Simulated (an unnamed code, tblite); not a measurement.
**C₁₄H₃₀O₄: which spin state is lowest**

Aim: set other spin states of C₁₄H₃₀O₄ against its singlet, on many levels of theory.

Method: as each input shows; program: unnamed code, Gaussian basis.

Plan: triplet, at the geometry of the singlet (GFN1-xTB, GFN2-xTB, PBE0-D4/def2-TZVP, PBE-D4/def2-TZVP); the singlet's energies come from earlier runs.

### 1 The geometry

The singlet was relaxed beforehand with PBE-D4/def2-SVP.

SMILES `CCC(CC(CC(CC(C)OC)OC)OC)OC`, 48 atoms, charge 0, spin multiplicity 1.

Bond lengths: C1–C2 1.528 Å, C1–H19 1.108 Å, C1–H20 1.108 Å, C1–H21 1.111 Å, C2–C3 1.534 Å, C2–H22 1.112 Å, C2–H23 1.112 Å, C3–C4 1.533 Å, C3–O17 1.435 Å, C3–H24 1.118 Å, C4–C5 1.536 Å, C4–H25 1.111 Å, C4–H26 1.111 Å, C5–C6 1.534 Å, C5–O15 1.428 Å, C5–H27 1.115 Å, C6–C7 1.527 Å, C6–H28 1.111 Å and more. Angles: C2–C1–H19 111.5°, C2–C1–H20 110.5°, C2–C1–H21 111.6°, H19–C1–H20 107.7°, H19–C1–H21 107.5°, H20–C1–H21 107.8°, C1–C2–C3 114.0°, C1–C2–H22 109.8°, C1–C2–H23 110.5°, C3–C2–H22 107.8°, C3–C2–H23 108.2°, H22–C2–H23 106.2°, C2–C3–C4 111.9°, C2–C3–O17 109.7°, C2–C3–H24 108.1°, C4–C3–O17 108.9°, C4–C3–H24 109.2°, O17–C3–H24 108.9° and more.

### 2 Triplet at the fixed geometry, GFN1-xTB

Tight binding, by tblite at 300 K electronic temperature and without a spin-polarisation term:

```python
tblite.interface.Calculator('GFN1-xTB', numbers, positions, charge=0, uhf=2).singlepoint()
```

Energy -1750.4732 eV.

### 3 Triplet at the fixed geometry, GFN2-xTB

Tight binding, by tblite at 300 K electronic temperature and without a spin-polarisation term:

```python
tblite.interface.Calculator('GFN2-xTB', numbers, positions, charge=0, uhf=2).singlepoint()
```

Energy -1663.6800 eV.

### 4 Triplet at the fixed geometry, PBE0-D4/def2-TZVP

Contents of in.yaml:

```yaml
crystal:
  periodic: [false, false, false]
  atoms:
    - {symbol: C, position_ang: [4.235792, 1.907562, 0.868546]}
    - {symbol: C, position_ang: [3.827351, 0.439081, 0.971651]}
    - {symbol: C, position_ang: [2.446362, 0.133043, 0.377475]}
    - {symbol: C, position_ang: [2.081895, -1.349799, 0.509909]}
    - {symbol: C, position_ang: [0.746838, -1.752851, -0.132892]}
    - {symbol: C, position_ang: [-0.481584, -1.142321, 0.553535]}
    - {symbol: C, position_ang: [-1.628713, -0.841038, -0.408341]}
    - {symbol: C, position_ang: [-2.857033, -0.229839, 0.285527]}
    - {symbol: C, position_ang: [-2.590357, 1.075511, 1.038813]}
    - {symbol: C, position_ang: [-3.884245, 1.703718, 1.561365]}
    - {symbol: O, position_ang: [-1.892404, 1.943717, 0.140730]}
    - {symbol: C, position_ang: [-1.282432, 3.055865, 0.750393]}
    - {symbol: O, position_ang: [-1.969196, -2.055947, -1.075154]}
    - {symbol: C, position_ang: [-2.635044, -1.884135, -2.301666]}
    - {symbol: O, position_ang: [0.619321, -3.174944, -0.089520]}
    - {symbol: C, position_ang: [0.927258, -3.818809, -1.299026]}
    - {symbol: O, position_ang: [2.425659, 0.494600, -1.010764]}
    - {symbol: C, position_ang: [1.571415, 1.567721, -1.339307]}
    - {symbol: H, position_ang: [5.242447, 2.080408, 1.298980]}
    - {symbol: H, position_ang: [4.263028, 2.229974, -0.191493]}
    - {symbol: H, position_ang: [3.524427, 2.569107, 1.406907]}
    - {symbol: H, position_ang: [4.572444, -0.197149, 0.445999]}
    - {symbol: H, position_ang: [3.830373, 0.108549, 2.033162]}
    - {symbol: H, position_ang: [1.688854, 0.748029, 0.922657]}
    - {symbol: H, position_ang: [2.884492, -1.949500, 0.028779]}
    - {symbol: H, position_ang: [2.070275, -1.635951, 1.583658]}
    - {symbol: H, position_ang: [0.772879, -1.409524, -1.192918]}
    - {symbol: H, position_ang: [-0.818394, -1.852420, 1.338651]}
    - {symbol: H, position_ang: [-0.205148, -0.196793, 1.061822]}
    - {symbol: H, position_ang: [-1.261692, -0.104101, -1.164544]}
    - {symbol: H, position_ang: [-3.643287, -0.035628, -0.475249]}
    - {symbol: H, position_ang: [-3.273022, -0.976342, 0.994743]}
    - {symbol: H, position_ang: [-1.922917, 0.862704, 1.912919]}
    - {symbol: H, position_ang: [-4.554922, 1.960152, 0.715968]}
    - {symbol: H, position_ang: [-3.693648, 2.625526, 2.146052]}
    - {symbol: H, position_ang: [-4.417187, 0.994620, 2.225883]}
    - {symbol: H, position_ang: [-0.690367, 3.578286, -0.026763]}
    - {symbol: H, position_ang: [-2.016039, 3.782683, 1.172659]}
    - {symbol: H, position_ang: [-0.589475, 2.753020, 1.574751]}
    - {symbol: H, position_ang: [-2.761795, -2.887947, -2.753687]}
    - {symbol: H, position_ang: [-3.648252, -1.425617, -2.195983]}
    - {symbol: H, position_ang: [-2.050175, -1.247162, -3.010763]}
    - {symbol: H, position_ang: [0.812804, -4.909314, -1.134540]}
    - {symbol: H, position_ang: [1.976272, -3.630662, -1.641001]}
    - {symbol: H, position_ang: [0.234602, -3.512972, -2.120584]}
    - {symbol: H, position_ang: [0.508697, 1.376976, -1.056717]}
    - {symbol: H, position_ang: [1.619686, 1.701820, -2.438758]}
    - {symbol: H, position_ang: [1.884146, 2.528084, -0.861883]}
basis:
  gaussian: {orbitals: def2-TZVP, fitting: {mean_field: def2-universal-jkfit}}
magnetization: {spin_polarized: true, initial_magnetization: 2}
hamiltonian: {xc: pbe0, dispersion: d4}
scf: {omitted_lower_state_checks: [starts]}
output: {orbitals: {seedname: orbitals}}
```

The run is started by

```bash
> dft run in.yaml --threads 2 --pin off --events-out ev --progress --plain --max-ram 22528MiB --backend cuda --devices 0, --max-vram 18GiB
```

Log:

```text
Functional definition: PBE0
  name "PBE0"
  cite "Adamo & Barone, J. Chem. Phys. 110, 6158 (1999) doi:10.1063/1.478522"
  cite "Perdew, Burke & Ernzerhof, Phys. Rev. Lett. 77, 3865 (1996) doi:10.1103/PhysRevLett.77.3865"
  parent pbe
  parameter a = 0.25
  parameter kappa = 0.804
  parameter beta = 0.06672455060314922
  exchange = (1 - a)*pbe_x(kappa = kappa, mu = beta*pi^2/3) + a*exact_x
  correlation = pbe_c(beta = beta)
these checks for a lower state are left out or cut short: starts
1898 factors; integrals over basis functions are off by at most 8.7e-1 eV
mean field evaluation 1: about -23141.2813 eV, gradient 7.6e1 eV
mean field evaluation 2: about -23121.3795 eV, gradient 9.6e1 eV
mean field evaluation 4: about -23167.5791 eV, gradient 2.0e1 eV
mean field evaluation 8: about -23169.3902 eV, gradient 1.4e0 eV
mean field evaluation 16: about -23169.4177 eV, gradient 4.9e-2 eV
mean field evaluation 32: about -23169.4216 eV, gradient 6.5e-2 eV
mean field -23169.42165909 eV, -851.4605411735 hartree, gradient 5.8e-6 eV, S^2 2.004807; 0 other end points of the search recorded, 0 dependent functions left out
reference -23169.42172536 eV, -851.4605436089 hartree; 74, 72 occupied and 664, 666 virtual orbitals, 1898 factors
Total energy: -23170.57997177 eV, -851.5031083795 hartree
Checks for a lower state left out: starts
```

It took 14 s on 1 × H100 (card shared with other runs) with 2 threads of AMD EPYC 7R13, shared host; peak host memory 1.4 GiB.

From the report: HOMO -0.38 eV, LUMO -6.25 eV (over both spins; with the spin held, an empty level of the minority spin lies below the top filled one); ⟨S²⟩ 2.005 (pure: 2.00).

### 5 Triplet at the fixed geometry, PBE-D4/def2-TZVP

start.molden holds the orbitals of an earlier run on this state, given as this run's starting guess.

in.yaml: that of step 4 with these lines changed.

```diff
@@ -52,5 +52,5 @@
 basis:
-  gaussian: {orbitals: def2-TZVP, fitting: {mean_field: def2-universal-jkfit}}
+  gaussian: {orbitals: def2-TZVP, fitting: {mean_field: def2-universal-jkfit}, initial_orbitals: start.molden}
 magnetization: {spin_polarized: true, initial_magnetization: 2}
-hamiltonian: {xc: pbe0, dispersion: d4}
+hamiltonian: {xc: pbe, dispersion: d4}
 scf: {omitted_lower_state_checks: [starts]}
```

The command is unchanged.

Log:

```text
Functional definition: PBE
  name "PBE"
  cite "Perdew, Burke & Ernzerhof, Phys. Rev. Lett. 77, 3865 (1996) doi:10.1103/PhysRevLett.77.3865"
  parent pbe
  parameter kappa = 0.804
  parameter beta = 0.06672455060314922
  exchange = pbe_x(kappa = kappa, mu = beta*pi^2/3)
  correlation = pbe_c(beta = beta)
these checks for a lower state are left out or cut short: starts
1898 factors; integrals over basis functions are off by at most 8.7e-1 eV
mean field evaluation 1: about -23167.4003 eV, gradient 1.3e1 eV
mean field evaluation 2: about -23167.8706 eV, gradient 7.8e-1 eV
mean field evaluation 4: about -23167.9236 eV, gradient 6.3e-1 eV
mean field evaluation 8: about -23167.9268 eV, gradient 1.6e-2 eV
mean field evaluation 16: about -23167.9268 eV, gradient 4.5e-4 eV
mean field -23167.92684170 eV, -851.4056076478 hartree, gradient 5.0e-6 eV, S^2 2.001381; 0 other end points of the search recorded, 0 dependent functions left out
reference -23167.92693109 eV, -851.4056109326 hartree; 74, 72 occupied and 664, 666 virtual orbitals, 1898 factors
Total energy: -23169.26043674 eV, -851.4546163615 hartree
Checks for a lower state left out: starts
```

Run time: 12 s. Hardware: 1 × H100 (card shared with other runs) with 2 threads of AMD EPYC 7R13, shared host; peak host memory 1.4 GiB.

Report: HOMO -0.06 eV, LUMO -6.14 eV (over both spins; with the spin held, an empty level of the minority spin lies below the top filled one); ⟨S²⟩ 2.001 (pure: 2.00).

### 6 Triplet less singlet, vertical

The singlet's energies are those of its earlier runs, whose logs aren't repeated here.

| level | triplet less singlet, vertical (eV) | time |
| --- | --- | --- |
| GFN1-xTB | +7.747 | - |
| GFN2-xTB | +10.421 | - |
| PBE-D4/def2-TZVP | +5.797 | 16 s |
| PBE0-D4/def2-TZVP | +6.834 | 18 s |

Times add the two runs. Tight binding without a spin term can't rank spin states.

### 7 Results

| quantity | value |
| --- | --- |
| triplet less singlet, vertical, functionals in def2-TZVP | +5.797 (PBE-D4) to +6.834 eV (PBE0-D4) |

All functionals put the triplet above the singlet, over a spread of 1.037 eV. The checks for a lower triplet were left out, so another state of that spin may lie lower. These are electronic energies, without zero-point motion, entropy or surroundings.
